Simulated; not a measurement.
# Ag, Ag31 defect cell: relaxing cell and atoms, single point and relaxing the atoms, part 2 of 2

The task, for Ag, Ag31 defect cell: 3 runs in a chain (relaxing cell and atoms, single point and relaxing the atoms).

DFT LDA, scalar-relativistic, plane waves, PAW.

## 3. Single point

It takes the final geometry of step 2: a supercell is built.

Input file input.yaml:

```yaml
crystal:
  lattice:
    - [8.0016232369, 0.0, 0.0]
    - [0.0, 8.0016232369, 0.0]
    - [0.0, 0.0, 8.0016232369]
  atoms:
    - { symbol: Ag, position: [0.5, 0.0, 0.0] }
    - { symbol: Ag, position: [0.75, 0.25, 0.0] }
    - { symbol: Ag, position: [0.75, 0.0, 0.25] }
    - { symbol: Ag, position: [0.0, 0.0, 0.0] }
    - { symbol: Ag, position: [0.25, 0.25, 0.0] }
    - { symbol: Ag, position: [0.5, 0.5, 0.0] }
    - { symbol: Ag, position: [0.75, 0.75, 0.0] }
    - { symbol: Ag, position: [0.25, 0.0, 0.25] }
    - { symbol: Ag, position: [0.5, 0.25, 0.25] }
    - { symbol: Ag, position: [0.75, 0.5, 0.25] }
    - { symbol: Ag, position: [0.5, 0.0, 0.5] }
    - { symbol: Ag, position: [0.75, 0.25, 0.5] }
    - { symbol: Ag, position: [0.75, 0.0, 0.75] }
    - { symbol: Ag, position: [0.0, 0.5, 0.0] }
    - { symbol: Ag, position: [0.25, 0.75, 0.0] }
    - { symbol: Ag, position: [0.0, 0.25, 0.25] }
    - { symbol: Ag, position: [0.25, 0.5, 0.25] }
    - { symbol: Ag, position: [0.5, 0.75, 0.25] }
    - { symbol: Ag, position: [0.0, 0.0, 0.5] }
    - { symbol: Ag, position: [0.25, 0.25, 0.5] }
    - { symbol: Ag, position: [0.5, 0.5, 0.5] }
    - { symbol: Ag, position: [0.75, 0.75, 0.5] }
    - { symbol: Ag, position: [0.25, 0.0, 0.75] }
    - { symbol: Ag, position: [0.5, 0.25, 0.75] }
    - { symbol: Ag, position: [0.75, 0.5, 0.75] }
    - { symbol: Ag, position: [0.0, 0.75, 0.25] }
    - { symbol: Ag, position: [0.0, 0.5, 0.5] }
    - { symbol: Ag, position: [0.25, 0.75, 0.5] }
    - { symbol: Ag, position: [0.0, 0.25, 0.75] }
    - { symbol: Ag, position: [0.25, 0.5, 0.75] }
    - { symbol: Ag, position: [0.5, 0.75, 0.75] }
    - { symbol: Ag, position: [0.0, 0.75, 0.75] }
scf:
  occupations: { method: gaussian, width: 0.1 }
output:
  forces: true
  stress: true
  eigenvalues: true
kpoints:
  mp_grid: { grid: [8, 8, 8] }
hamiltonian:
  xc: lda
  pseudopotentials: { kind: paw, paw: { folder: soft_1 } }
```

Started as:

```console
$ dft run input.yaml --threads 8 --pin off --max-ram 16384MiB --backend cpu --events-out ev --progress --plain --runs-dir out
```

Log, cut to the lines that bear on the results:

```text
Warning: <dir> the record states the generating functional pbe (its physics header spells it `PBE`), which answers neither for hamiltonian.xc's functional nor for the lda family's — results may be inconsistent (PPs are generated against a specific XC)
Warning: RAYON_NUM_THREADS=8 ignored (pool sized by the plan → 8); use --threads N
[...]
Pseudopotentials: kind: paw
Pseudopotential: Ag, paw, valence charge 19, recommended cutoff 420 eV (normal), <dir>
Functional definition: SPW92
[...]
Crystal: 32 atoms, lattice volume = 512.312 Å³
Basis set: ecut = 420 eV, 9939 PW (Γ)
Bands: 365, of which v1, the nominal top of the filled ones, is band 304 counted from 1 (303 counted from 0)
Symmetry: 1536 space group operations
Space group: Fm-3m (ITA 225), of the structure as read, at distance tolerance 8.0e-5 Å
k-points: 35 of 512
[...]
SCF iter   1: F=—  HF=-238675.440318 eV  |F-HF|=—  |Δ(HF+E_count)|=         —  Δρ=9.24e-2  dr2=4.48e1  ethr=3.10e-3  ⟨swp⟩=4.1  Hψ=38037  notcnv=0  defer=234
[...]
SCF iter   8: F=-238662.412388 eV  HF=-238662.412388 eV  |F-HF|=8.56e-9  |Δ(HF+E_count)|=   7.92e-8  Δρ=2.30e-6  dr2=2.12e-8  ethr=1.64e-11  ⟨swp⟩=9.9  Hψ=60211  notcnv=0
[...]
SCF converged after 8 iterations
Free energy (F): -238662.412388 eV
[...]
E sigma→0 (E₀):  -238662.393433 eV
Entropy (-TS):   -0.037909 eV (-1.185 meV/atom)
Fermi energy:    18.364324 eV
[...]
--- Forces (eV/Å), atoms counted from 1 ---
  atom   1  Ag     0.00000000     0.00000000     0.00000000
  atom   2  Ag     0.00000000     0.00000000     0.00000000
  atom   3  Ag     0.00000000     0.00000000     0.00000000
  atom   4  Ag     0.00000000     0.00000000    -0.00000000
  atom   5  Ag     0.00000000     0.00000000     0.00000000
  atom   6  Ag    -0.00000000     0.00000000    -0.00000000
  atom   7  Ag     0.00000000    -0.00000000    -0.00000000
  atom   8  Ag     0.00000000     0.00000000    -0.00000000
[...]
--- Stress (GPa, compression-positive) ---
        0.029114      -0.000000      -0.000000
       -0.000000       0.029114      -0.000000
        0.000000       0.000000       0.029114
  P = ⅓ Tr σ = 0.0291 GPa (0.291 kbar)
--- Band table (eV; the first three rows and the last of 35) ---
[...]
```

It took 28 s on 8 threads of Intel Xeon 6975P-C (Granite Rapids), shared host; peak memory 8.2 GiB.

## 4. Relaxing the atoms: Ag31 defect cell

It takes the final geometry of step 2: a supercell is built; 1 atom is removed.

input.yaml, as its differences from that of step 3:

```diff
@@ -6,3 +6,2 @@
   atoms:
-    - { symbol: Ag, position: [0.5, 0.0, 0.0] }
     - { symbol: Ag, position: [0.75, 0.25, 0.0] }
@@ -42,3 +41,3 @@
   forces: true
-  stress: true
+  stress: false
   eigenvalues: true
@@ -49 +48,4 @@
   pseudopotentials: { kind: paw, paw: { folder: soft_1 } }
+relax:
+  f_tol: 0.01
+  max_steps: 25
```

Started as:

```console
$ dft run input.yaml --threads 8 --pin off --max-ram 16384MiB --backend cpu --events-out ev --progress --plain --runs-dir out
```

Log, cut to the lines that bear on the results:

```text
Warning: <dir> the record states the generating functional pbe (its physics header spells it `PBE`), which answers neither for hamiltonian.xc's functional nor for the lda family's — results may be inconsistent (PPs are generated against a specific XC)
Warning: RAYON_NUM_THREADS=8 ignored (pool sized by the plan → 8); use --threads N
[...]
[... 3 set-up lines as earlier in the session ...]
[...]
Crystal: 31 atoms, lattice volume = 512.312 Å³
Basis set: ecut = 420 eV, 9939 PW (Γ)
Bands: 354, of which v1, the nominal top of the filled ones, is band 295 counted from 1 (294 counted from 0)
[... 1 set-up line as earlier in the session ...]
Space group: Pm-3m (ITA 221), of the structure as read, at distance tolerance 8.0e-5 Å
k-points: 35 of 512
[...]
SCF iter   1: F=—  HF=-231215.489139 eV  |F-HF|=—  |Δ(HF+E_count)|=         —  Δρ=9.02e-2  dr2=4.29e1  ethr=3.10e-3  ⟨swp⟩=4.0  Hψ=37000  notcnv=0  defer=217
[...]
    - { symbol: Ag, position: [0.2507614406276396, 0.24923855937236034, 0.49999999999999994] }
    - { symbol: Ag, position: [0.49999999999999994, 0.49999999999999994, 0.49999999999999994] }
    - { symbol: Ag, position: [0.7492385593723603, 0.7507614406276395, 0.49999999999999994] }
    - { symbol: Ag, position: [0.25325613560572563, -3.3918153569900935e-19, 0.7532561356057256] }
    - { symbol: Ag, position: [0.49999999999999994, 0.2467438643942743, 0.7532561356057256] }
    - { symbol: Ag, position: [0.7492385593723603, 0.49999999999999994, 0.7507614406276395] }
    - { symbol: Ag, position: [-2.342800298127166e-19, 0.7507614406276395, 0.24923855937236034] }
    - { symbol: Ag, position: [-2.342800298127166e-19, 0.49999999999999994, 0.49999999999999994] }
    - { symbol: Ag, position: [0.2507614406276396, 0.7507614406276395, 0.49999999999999994] }
    - { symbol: Ag, position: [-2.3428002981271686e-19, 0.24923855937236034, 0.7507614406276395] }
    - { symbol: Ag, position: [0.2507614406276396, 0.49999999999999994, 0.7507614406276395] }
    - { symbol: Ag, position: [0.49999999999999994, 0.7532561356057256, 0.7532561356057256] }
    - { symbol: Ag, position: [-2.34280029812717e-19, 0.7507614406276395, 0.7507614406276395] }
```

Wall time 1.7 min (8 threads of Intel Xeon 6975P-C (Granite Rapids), shared host); peak memory 8.2 GiB.

Relaxation path:

```
step  energy from step 1 (eV/cell)  largest force component (eV/Å)
   1                        0.0000                          0.1639
   2                       -0.0452                          0.0615
   3                       -0.0532                          0.0012
   4                       -0.0532                          0.0012
```

Step 1 is the start.

## 5. Results

What follows sums up all 2 parts.

| step | system | k mesh | energy (eV) | gap on the mesh (eV) | time |
| --- | --- | --- | --- | --- | --- |
| 2 | Ag | 34×34×34 | -7458.199 | 0.00 | 6.1 s |
| 3 | Ag | 8×8×8 | -238662.393 | 0.00 | 28 s |
| 4 | Ag31 defect cell | 8×8×8 | -231203.140 | 0.00 | 1.7 min |

Totals of different systems or levels have different zeros; only balanced differences at one level mean anything.

| quantity | value |
| --- | --- |
| relaxed cell, step 2 (conventional) | a = 4.001 Å, b = 4.001 Å, c = 4.001 Å, α = 90.00°, β = 90.00°, γ = 90.00° |

In words: A measured lattice constant a of Ag is 4.086 Å (quoted in “Reaction selectivity of homochiral versus heterochiral intermolecular reactions of prochiral terminal alkynes on surfaces”, 2019, pmc:6739358); the calculated 4.001 Å misses it by -2.1 %. 3 values of this kind are on record in papers (4.085 to 4.086 Å); this one was drawn at random among those near their median. That is the cell relaxed with LDA, without thermal expansion or zero-point motion.
